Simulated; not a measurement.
# KBaGdWO6 (F-43m): the equilibrium volume

At what volume is KBaGdWO6 (F-43m) free of pressure?

Program: an electronic-structure code. Level of theory: DFT PBEsol, scalar-relativistic, plane waves, PAW. These are calculated values, not measurements.

1 further run of the same task is left out (it didn't finish). Runs told in other sessions of the task aren't counted.

### Step 1. The starting structure

It takes space group F-43m (No. 216, cubic). Conventional cell: a = 8.541 Å, b = 8.541 Å, c = 8.541 Å, α = 90.00°, β = 90.00°, γ = 90.00°. Ba (site symmetry -43m) has 12 O at 3.02 Å in its first shell of neighbours. Around Gd (site symmetry -43m) lie 6 O at 2.30 Å. K (site symmetry -43m) is surrounded by 12 O at 3.02 Å. Around O (site symmetry 2mm) lie 1 W at 1.97 Å and 1 Gd at 2.30 Å. Around W (site symmetry -43m) lie 6 O at 1.97 Å.

Coordinates:

```xyz
10
Lattice="0.0000 4.2707 4.2707 4.2707 0.0000 4.2707 4.2707 4.2707 0.0000" Properties=species:S:1:pos:R:3 pbc="T T T"
Ba    2.1353    2.1353    2.1353
Gd    0.0000    0.0000    0.0000
K     6.4060    6.4060    6.4060
O     2.3019    4.2707    4.2707
O     6.2394    4.2707    4.2707
O     4.2707    2.3019    4.2707
O     4.2707    6.2394    4.2707
O     4.2707    4.2707    2.3019
O     4.2707    4.2707    6.2394
W     4.2707    4.2707    4.2707
```

The moments start at Gd 7.00 μB.

### Step 2. At the starting volume (PBEsol, 4×4×4 mesh)

Contents of input.yaml:

```yaml
crystal:
  lattice:
    - [0.0, 4.2706933, 4.2706933]
    - [4.2706933, 0.0, 4.2706933]
    - [4.2706933, 4.2706933, 0.0]
  atoms:
    - { symbol: Ba, position: [0.25, 0.25, 0.25] }
    - { symbol: Gd, position: [0.0, 0.0, 0.0], spin: 7.0 }
    - { symbol: K, position: [0.75, 0.75, 0.75] }
    - { symbol: O, position: [0.73049563, 0.26950437, 0.26950437] }
    - { symbol: O, position: [0.26950437, 0.73049563, 0.73049563] }
    - { symbol: O, position: [0.26950437, 0.73049563, 0.26950437] }
    - { symbol: O, position: [0.73049563, 0.26950437, 0.73049563] }
    - { symbol: O, position: [0.26950437, 0.26950437, 0.73049563] }
    - { symbol: O, position: [0.73049563, 0.73049563, 0.26950437] }
    - { symbol: W, position: [0.5, 0.5, 0.5] }
basis:
  ecutwfc: 420
kpoints:
  mp_grid: { grid: [4, 4, 4] }
hamiltonian:
  xc: pbesol
scf:
  occupations: { method: gaussian, width: 0.1 }
  lower_state_search: "off"
output:
  forces: true
  stress: true
  eigenvalues: true
  populations: true
  hubbard: { sites: [{ species: Gd, l: f }] }
magnetization:
  spin_polarized: true
```

Started as:

```bash
dft run input.yaml --threads 8 --pin off --max-ram 14336MiB --backend cpu --events-out ev --progress --plain --runs-dir out
```

What it wrote:

```text
Warning: RAYON_NUM_THREADS=8 ignored (pool sized by the plan → 8); use --threads N
Gd: projections on atomic orbitals take those of the free atom [Kr 4d10] 4f7 5s2 5p6 5d1 6s2, of charge +0.00 (hamiltonian.pseudopotentials.projection_atoms); the dataset's partial waves leave at most 2.5e-4 of an orbital's norm unspanned inside its sphere
Engine: dft, aarch64-unknown-linux-gnu
Pseudopotentials: kind: paw
Pseudopotential: Ba, paw, valence charge 10, recommended cutoff 420 eV (normal), Ba.paw
Pseudopotential: Gd, paw, valence charge 18, recommended cutoff 420 eV (normal), Gd.paw
Pseudopotential: K, paw, valence charge 9, recommended cutoff 420 eV (normal), K.paw
Pseudopotential: O, paw, valence charge 6, recommended cutoff 420 eV (normal), O.paw
Pseudopotential: W, paw, valence charge 14, recommended cutoff 420 eV (normal), W.paw
Functional definition: PBEsol
  exchange = pbesol_x
  correlation = pbesol_c
Crystal: 10 atoms, lattice volume = 155.785 Å³
Basis set: ecut = 420 eV, 3071 PW (Γ), exchange–correlation on 90×90×90 points (8 copies of the dense FFT grid, shifted against one another)
Bands: 57, of which v1, the nominal top of the filled ones, is band 44 counted from 1 (43 counted from 0)
Symmetry: 24 space group operations
Space group: F-43m (ITA 216), of the structure as read, at distance tolerance 5.4e-5 Å
Magnetic group: BNS 216.74 (UNI 1576), of the structure as read, at distance tolerance 5.4e-5 Å
k-points: 8 of 64 (time reversal used)
Non-local potential: Ba, projectors of the file, l = 0: 3, l = 1: 2, l = 2: 2, l = 3: 2
Non-local potential: Gd, projectors of the file, l = 0: 3, l = 1: 2, l = 2: 2, l = 3: 3
Non-local potential: K, projectors of the file, l = 0: 3, l = 1: 2, l = 2: 2
Non-local potential: O, projectors of the file, l = 0: 2, l = 1: 2, l = 2: 1
Non-local potential: W, projectors of the file, l = 0: 3, l = 1: 2, l = 2: 2, l = 3: 1
PAW form: soft (Blöchl's): semilocal exchange-correlation on the pseudo side does not see the compensation charge
PAW frozen core: Ba, regenerated for the run's functional, and the local potential with it (the file was generated under x = pbe(κ = 0.804, μ = 0.2195149727645171), c = pbe(β = 0.06672455060314922))
PAW frozen core: Gd, regenerated for the run's functional, and the local potential with it (the file was generated under x = pbe(κ = 0.804, μ = 0.2195149727645171), c = pbe(β = 0.06672455060314922))
PAW frozen core: K, regenerated for the run's functional, and the local potential with it (the file was generated under x = pbe(κ = 0.804, μ = 0.2195149727645171), c = pbe(β = 0.06672455060314922))
PAW frozen core: O, regenerated for the run's functional, and the local potential with it (the file was generated under x = pbe(κ = 0.804, μ = 0.2195149727645171), c = pbe(β = 0.06672455060314922))
PAW frozen core: W, regenerated for the run's functional, and the local potential with it (the file was generated under x = pbe(κ = 0.804, μ = 0.2195149727645171), c = pbe(β = 0.06672455060314922))
PAW one-centre angular grid: Ba, 194 points (default); XC on 64 Gauss nodes
PAW one-centre angular grid: Gd, 590 points (default); XC on 64 Gauss nodes
PAW one-centre angular grid: K, 110 points (default); XC on 64 Gauss nodes
PAW one-centre angular grid: O, 110 points (default); XC on 64 Gauss nodes
PAW one-centre angular grid: W, 590 points (default); XC on 64 Gauss nodes
Initial density: superposition of atomic densities (chi_scale 0.1, normalization cell, long waves kept (reshape's long-wave potential 0.02 eV rms))
Starting moments: Σ|m| = 7 μB on 1 of 10 sites
Initial wavefunctions: pseudopotential atomic-orbital guess
Functional: x = pbesol(κ = 0.804, μ = 0.12345679012345678), c = pbesol(β = 0.046)
SCF iter   1: F=—  HF=-30273.315683 eV  |F-HF|=—  |Δ(HF+E_count)|=         —  Δρ=3.98e-1 (↑1.53e-1 ↓3.98e-1)  dr2=6.69e2  dr2_m=2.64e1  M=1.105 μB ∫|m|=1.124 μB  β_m=0.02  ethr=3.10e-3  ⟨swp⟩=12.2  Hψ=4944  notcnv=0  defer=1
Mixer restart at iter 1: flushing history
preconditioner: auto → Kerker (q_TF=auto, 2.476 Å⁻¹)  [metal: Δε(μ)=0.010 eV  Ē_g=12.322 eV  σ=0.100 eV  W_gap=0.06  n_scr=50 (ndim 8)  ℏωp=25.4 eV  f_vac=0.000  D(μ)=13.51/eV (n_scr^D=168)]
spin=Collinear: Kerker preconditioning applied to the charge; magnetization (m = ρ↑ − ρ↓) channel mixes plain (no charge-response kernel on spin).
SCF iter   2: F=—  HF=-30258.442699 eV  |F-HF|=—  |Δ(HF+E_count)|=    1.49e1  Δρ=3.58e-1 (↑1.41e-1 ↓3.58e-1)  dr2=5.65e2  dr2_m=2.07e1  M=1.613 μB ∫|m|=1.616 μB  β_m=0.03  ethr=3.10e-3  ⟨swp⟩=2.9  Hψ=1821  notcnv=0  defer=79
Mixer restart at iter 2: flushing history
SCF iter   3: F=—  HF=-30248.735840 eV  |F-HF|=—  |Δ(HF+E_count)|=    9.71e0  Δρ=1.22e-1 (↑1.22e-1 ↓7.57e-2)  dr2=8.43e1  dr2_m=7.64e0  M=6.322 μB ∫|m|=6.322 μB  β_m=0.43  ethr=3.10e-3  ⟨swp⟩=3.4  Hψ=1845  notcnv=0  defer=80
Mixer restart at iter 3: flushing history
SCF iter   4: F=—  HF=-30246.467682 eV  |F-HF|=—  |Δ(HF+E_count)|=    2.27e0  Δρ=1.17e-1 (↑9.18e-2 ↓1.17e-1)  dr2=3.01e1  dr2_m=1.33e1  M=7.000 μB ∫|m|=7.007 μB  β_m=0.31  ethr=3.10e-3  ⟨swp⟩=3.9  Hψ=1904  notcnv=0  defer=51
Mixer restart at iter 4: flushing history
SCF iter   5: F=—  HF=-30244.222583 eV  |F-HF|=—  |Δ(HF+E_count)|=    2.25e0  Δρ=8.50e-2 (↑6.87e-2 ↓8.50e-2)  dr2=2.62e1  dr2_m=6.54e0  M=7.000 μB ∫|m|=7.001 μB  β_m=0.58  ethr=3.10e-3  ⟨swp⟩=3.1  Hψ=1838  notcnv=0  defer=58
Mixer restart at iter 5: flushing history
SCF iter   6: F=—  HF=-30241.201562 eV  |F-HF|=—  |Δ(HF+E_count)|=    3.02e0  Δρ=4.67e-2 (↑4.06e-2 ↓4.67e-2)  dr2=1.99e1  dr2_m=1.34e0  M=7.000 μB ∫|m|=7.000 μB  β_m=1.00  ethr=3.10e-3  ⟨swp⟩=4.2  Hψ=1950  notcnv=0  defer=73
SCF iter   7: F=—  HF=-30237.628299 eV  |F-HF|=—  |Δ(HF+E_count)|=    3.57e0  Δρ=2.12e-2 (↑1.36e-2 ↓2.12e-2)  dr2=1.83e0  dr2_m=1.30e-1  M=7.000 μB ∫|m|=7.013 μB  β_m=0.30  ethr=3.10e-3  ⟨swp⟩=6.2  Hψ=3516  notcnv=0  defer=73
Mixer restart at iter 7: flushing history
spin-set hold released at iteration 7 (site moments contracting): the magnetisation degrees of freedom join the quasi-Newton model from the next iteration; the mixer history was flushed
SCF iter   8: F=—  HF=-30239.008649 eV  |F-HF|=—  |Δ(HF+E_count)|=    1.38e0  Δρ=1.32e-2 (↑7.31e-3 ↓1.32e-2)  dr2=4.82e-1  dr2_m=7.15e-2  M=7.000 μB ∫|m|=7.011 μB  β_m=0.65  ethr=2.11e-3  ⟨swp⟩=2.8  Hψ=1630  notcnv=0  defer=73
SCF iter   9: F=—  HF=-30240.535378 eV  |F-HF|=—  |Δ(HF+E_count)|=    1.53e0  Δρ=9.70e-3 (↑9.70e-3 ↓7.10e-3)  dr2=4.17e-1  dr2_m=4.99e-3  M=7.000 μB ∫|m|=7.022 μB  β_m=0.55  ethr=5.54e-4  ⟨swp⟩=4.2  Hψ=1917  notcnv=0  defer=72
SCF iter  10: F=—  HF=-30240.409501 eV  |F-HF|=—  |Δ(HF+E_count)|=   1.26e-1  Δρ=1.61e-3 (↑1.61e-3 ↓1.41e-3)  dr2=2.44e-2  dr2_m=2.04e-4  M=7.000 μB ∫|m|=7.016 μB  β_m=0.78  ethr=4.79e-4  ⟨swp⟩=3.5  Hψ=1840  notcnv=0  defer=73
SCF iter  11: F=—  HF=-30240.404440 eV  |F-HF|=—  |Δ(HF+E_count)|=   5.06e-3  Δρ=8.46e-4 (↑8.46e-4 ↓7.72e-4)  dr2=7.36e-3  dr2_m=6.30e-5  M=7.000 μB ∫|m|=7.016 μB  β_m=0.77  ethr=2.80e-5  ⟨swp⟩=2.0  Hψ=1468  notcnv=0  defer=72
SCF iter  12: F=—  HF=-30240.403633 eV  |F-HF|=—  |Δ(HF+E_count)|=   8.07e-4  Δρ=6.04e-4 (↑5.48e-4 ↓6.04e-4)  dr2=2.75e-3  dr2_m=5.25e-6  M=7.000 μB ∫|m|=7.014 μB  β_m=0.76  ethr=8.46e-6  ⟨swp⟩=2.2  Hψ=1597  notcnv=0  defer=72
SCF iter  13: F=—  HF=-30240.403091 eV  |F-HF|=—  |Δ(HF+E_count)|=   5.41e-4  Δρ=2.05e-4 (↑2.05e-4 ↓1.96e-4)  dr2=4.90e-4  dr2_m=3.86e-7  M=7.000 μB ∫|m|=7.014 μB  β_m=0.88  ethr=3.16e-6  ⟨swp⟩=2.1  Hψ=1285  notcnv=0  defer=73
SCF iter  14: F=—  HF=-30240.402930 eV  |F-HF|=—  |Δ(HF+E_count)|=   1.62e-4  Δρ=5.61e-5 (↑5.14e-5 ↓5.61e-5)  dr2=6.89e-5  dr2_m=1.31e-7  M=7.000 μB ∫|m|=7.014 μB  β_m=0.94  ethr=5.64e-7  ⟨swp⟩=2.1  Hψ=1235  notcnv=0  defer=72
SCF iter  15: F=—  HF=-30240.403097 eV  |F-HF|=—  |Δ(HF+E_count)|=   1.67e-4  Δρ=2.60e-5 (↑2.50e-5 ↓2.60e-5)  dr2=1.70e-5  dr2_m=3.24e-8  M=7.000 μB ∫|m|=7.014 μB  β_m=0.97  ethr=7.92e-8  ⟨swp⟩=2.2  Hψ=1472  notcnv=0  defer=72
SCF iter  16: F=—  HF=-30240.403090 eV  |F-HF|=—  |Δ(HF+E_count)|=   6.56e-6  Δρ=1.52e-5 (↑1.18e-5 ↓1.52e-5)  dr2=2.71e-6  dr2_m=3.82e-8  M=7.000 μB ∫|m|=7.014 μB  β_m=0.98  ethr=1.95e-8  ⟨swp⟩=2.1  Hψ=1286  notcnv=0  defer=72
SCF iter  17: F=—  HF=-30240.403089 eV  |F-HF|=—  |Δ(HF+E_count)|=   1.04e-6  Δρ=4.59e-6 (↑3.33e-6 ↓4.59e-6)  dr2=2.07e-7  dr2_m=2.45e-9  M=7.000 μB ∫|m|=7.014 μB  β_m=0.99  ethr=3.11e-9  ⟨swp⟩=2.0  Hψ=1505  notcnv=0  defer=72
iter 18 met the thresholds in force, and the SCF goes on: an eigenvalue changes by 0.12 meV, over its tolerance of 0.07 meV (output.eigenvalues, Limitations)
SCF iter  18: F=-30240.403089 eV  HF=-30240.403089 eV  |F-HF|=1.90e-8  |Δ(HF+E_count)|=   4.04e-8  Δρ=2.29e-6 (↑2.29e-6 ↓1.96e-6)  dr2=4.72e-8  dr2_m=2.11e-10  M=7.000 μB ∫|m|=7.014 μB  β_m=1.00  ethr=1.15e-10  ⟨swp⟩=17.4  Hψ=5693  notcnv=0
iter 19 met the thresholds in force, and the SCF goes on: an eigenvalue changes by 0.59 meV, over its tolerance of 0.50 meV (output.eigenvalues, Limitations)
SCF iter  19: F=-30240.403089 eV  HF=-30240.403089 eV  |F-HF|=1.33e-8  |Δ(HF+E_count)|=   3.36e-9  Δρ=1.29e-6 (↑1.29e-6 ↓1.14e-6)  dr2=1.74e-8  dr2_m=5.68e-11  M=7.000 μB ∫|m|=7.014 μB  β_m=1.00  ethr=5.42e-11  ⟨swp⟩=2.0  Hψ=2794  notcnv=0
Mixer restart at iter 19: flushing history
SCF iter  20: F=-30240.403089 eV  HF=-30240.403089 eV  |F-HF|=1.58e-7  |Δ(HF+E_count)|=   3.23e-8  Δρ=3.64e-6 (↑3.64e-6 ↓3.39e-6)  dr2=1.55e-7  dr2_m=7.36e-11  M=7.000 μB ∫|m|=7.014 μB  β_m=1.00  ethr=1.99e-11  ⟨swp⟩=3.1  Hψ=1652  notcnv=0  κ⁻¹=1.0e0(r=1)
SCF iter  21: F=-30240.403089 eV  HF=-30240.403089 eV  |F-HF|=4.97e-9  |Δ(HF+E_count)|=   3.31e-8  Δρ=5.80e-7 (↑5.76e-7 ↓5.80e-7)  dr2=5.06e-9  dr2_m=1.79e-12  M=7.000 μB ∫|m|=7.014 μB  ethr=1.99e-11  ⟨swp⟩=2.2  Hψ=2837  notcnv=0
SCF 1 converged in 21 iterations: F = -30240.403089 eV  dr2 = 5.06e-9
SCF converged after 21 iterations
an eigenvalue changed by more than its tolerance at an iteration that met the thresholds in force, so the SCF went on 2 times, its first undamped step at iteration 19: the last check found none over its tolerance
Magnetization: 7.0000 μB (47.0000 up, 40.0000 down)
Absolute magnetization: 7.0149 μB (∫|ρ↑−ρ↓|, with the PAW one-centre terms)
Spin contamination: 0.0075 ħ² per cell (⟨S²⟩ above its minimum at these occupations)
Per-site moments (μB) at R_I (Å): [(0.001293793068647527, 1.247576521798172), (6.781298815821871, 0.9495506685057697), (0.0005360257677160331, 1.247576521798172), (0.00207712908512598, 0.81211031774423), (0.002077129085126072, 0.81211031774423), (0.002077129085126123, 0.81211031774423), (0.0020771290851263457, 0.81211031774423), (0.002077129085126296, 0.81211031774423), (0.002077129085126093, 0.81211031774423), (0.00670523063515769, 0.81211031774423)]
Free energy (F): -30240.403089 eV
Harris-Foulkes:  -30240.403089 eV  (|F-HF|=4.97e-9)
Internal energy: -30240.403089 eV  (E = F + TS)
E sigma→0 (E₀):  -30240.403089 eV
Fermi energy:    9.370571 eV
--- Per-component energies (eV) ---
  E_band       = -378.478914
  E_kinetic    = 2312.354648
  E_local      = -6351.030052  (includes V_loc(G=0)·N_el)
  E_nonlocal   = 651.108742
  E_hartree    = 2434.003080
  E_xc         = -1233.558486
  E_vxc        = -1350.049722  (∫ρ·V_xc dr)
  E_paw        = -21595.521432  (= ΣΔE_a)
  E_vpaw       = -508.886467  (= ΣTr[D̂ρ^β])
  E_aug_tail   = 0.014255  (compensation charges beyond the density's cutoff)
  E_ewald      = -6459.127853
  E_core_change = 1.354009  (= ΣΔE_core)
  E_smearing   = -0.000000  (= −TS)
  E_closure    = 0.000000  (closes the sum)
  Σ components = -30240.403089   (vs F -30240.403089, Δ=0.00e0)
--- Forces (eV/Å), atoms counted from 1 ---
  atom   1  Ba     0.00000000    -0.00000000     0.00000000
  atom   2  Gd    -0.00000000     0.00000000    -0.00000000
  atom   3  K     -0.00000000     0.00000000    -0.00000000
  atom   4  O      0.74736410     0.00000000    -0.00000000
  atom   5  O     -0.74736410    -0.00000000    -0.00000000
  atom   6  O     -0.00000000     0.74736410     0.00000000
  atom   7  O      0.00000000    -0.74736410    -0.00000000
  atom   8  O     -0.00000000     0.00000000     0.74736410
  atom   9  O      0.00000000    -0.00000000    -0.74736410
  atom  10  W     -0.00000000     0.00000000     0.00000000
  max |Σ_I F_I| component: 2.22e-16 eV/Å
--- Stress (GPa, compression-positive) ---
       -8.973128      -0.000000      -0.000000
        0.000000      -8.973128       0.000000
       -0.000000       0.000000      -8.973128
  P = ⅓ Tr σ = -8.9731 GPa (-89.731 kbar)
--- Band table (eV; the first three rows and the last of 16) ---
  k-point 0 ↑: bands = ["-66.2411", "-34.0618", "-30.4024", "-30.4024", "-30.4024", "-19.4433", "-17.3357", "-11.8915", "-11.8915", "-11.8915", "-8.6028", "-8.0526", "-8.0526", "-7.0871", "-7.0871", "-7.0871", "-3.1127", "-3.1127", "-3.1127", "-2.6534", "-2.6534", "-2.6534", "3.7222", "3.7222", "3.8478", "4.6910", "4.6910", "4.6910", "6.0816", "6.0816", "6.0816", "6.3196", "6.3196", "6.3196", "6.4638", "6.4746", "6.4746", "6.4746", "7.4198", "7.4198", "7.4198", "8.0469", "8.0469", "8.0469", "8.2174", "8.2174", "8.2174", "10.6234", "10.6234", "10.6234", "13.3390", "13.6682", "13.6682", "14.2181", "14.2181", "14.2181", "15.1142"]
  k-point 1 ↑: bands = ["-66.2411", "-34.0618", "-30.4025", "-30.4024", "-30.4024", "-19.4430", "-17.3341", "-11.9110", "-11.9002", "-11.9002", "-8.4462", "-7.9213", "-7.9213", "-7.3298", "-7.2417", "-7.2417", "-3.0839", "-3.0839", "-3.0408", "-2.6235", "-2.6235", "-2.5060", "3.9995", "3.9995", "4.1825", "4.5629", "4.7164", "4.7164", "5.8367", "5.9432", "5.9432", "6.2722", "6.3292", "6.3292", "6.3468", "6.4654", "6.4777", "6.4777", "7.0095", "7.0095", "7.4456", "7.4468", "7.6358", "7.6358", "8.0694", "8.0694", "8.1460", "11.0079", "11.1084", "11.1084", "13.9217", "14.0219", "14.0219", "14.2990", "14.2990", "14.3076", "15.4313"]
  k-point 2 ↑: bands = ["-66.2411", "-34.0618", "-30.4025", "-30.4024", "-30.4024", "-19.4426", "-17.3326", "-11.9310", "-11.9088", "-11.9088", "-8.1559", "-7.7032", "-7.6077", "-7.6077", "-7.5781", "-7.5781", "-3.0566", "-3.0566", "-2.9795", "-2.5917", "-2.5917", "-2.3385", "4.3867", "4.3867", "4.4244", "4.7178", "4.7424", "4.7424", "5.3280", "5.6689", "5.6689", "6.3105", "6.3747", "6.4351", "6.4351", "6.4656", "6.4678", "6.4678", "6.6080", "6.6080", "6.7580", "7.2739", "7.2739", "7.4792", "7.9173", "7.9173", "8.0659", "11.4600", "11.5747", "11.5747", "13.8154", "13.8154", "14.0175", "14.7016", "14.8423", "14.8423", "15.7636"]
  k-point 7 ↓: bands = ["-66.2350", "-31.0528", "-30.3943", "-30.3943", "-30.3942", "-19.4420", "-17.3299", "-10.2038", "-10.0991", "-10.0812", "-8.4552", "-8.1104", "-7.6261", "-7.3265", "-6.7615", "-6.7335", "-3.0261", "-3.0073", "-3.0030", "-2.4942", "-2.4312", "-2.4118", "3.7251", "3.9057", "4.4642", "4.4824", "4.7152", "4.8540", "5.6525", "6.0005", "6.2176", "6.8217", "6.8602", "6.9166", "7.0660", "7.1828", "7.3039", "7.3437", "7.7551", "7.9157", "11.2117", "11.2402", "11.5912", "11.7078", "11.7610", "11.7621", "11.8026", "11.9396", "11.9860", "11.9998", "14.5970", "14.7369", "14.8653", "15.0686", "15.0951", "15.1896", "15.7645"]
--- Löwdin populations: 10 sites ---
  site symbol       q [e]    m [muB]
     0     Ba      8.1565     0.0014
     1     Gd     17.2153     6.9321
     2      K      8.2248     0.0006
     3      O      6.7650     0.0080
     4      O      6.7650     0.0080
     5      O      6.7650     0.0080
     6      O      6.7650     0.0080
     7      O      6.7650     0.0080
     8      O      6.7650     0.0080
     9      W     12.2699     0.0128
  spilling = 0.006249 (of n_electrons = 87.000000)
--- Occupation matrices: 1 shell (Löwdin-built; ε = 2.00e-2, provisional) ---
  Gd1 f_4F: site group Td (-43m)
  Gd1 f_4F up     Tr n = 6.9921  λ = 0.998 0.998 0.998 0.999 0.999 0.999 1.000  [7× z3 0.14 (T1u 0.43) T1(0.43)]
  Gd1 f_4F dn     Tr n = 0.1459  λ = 0.000 0.014 0.014 0.014 0.034 0.034 0.034  [4× z(x2-y2) 0.25 (T2u 0.75) T1(0.75) | 3× z3 0.33 (T1u 1.00) T2(1.00)]
  Tr n, λ and their labels are of the run-group-symmetrised matrices; stabiliser: 24 of 48 elements of G0×{1,Θ} (closed), max defect 3.8e-15 at τ = 4.2e-3
```

It took 6.5 s on 8 threads of Arm Neoverse V1, shared host; peak memory 0.77 GiB.

This gives: volume 15.578 Å³/atom, pressure -8.97 GPa, gap on the mesh 2.30 eV, spin moments in the atoms' spheres Gd 6.78 μB.

(Part 1 of 3 ends here.)
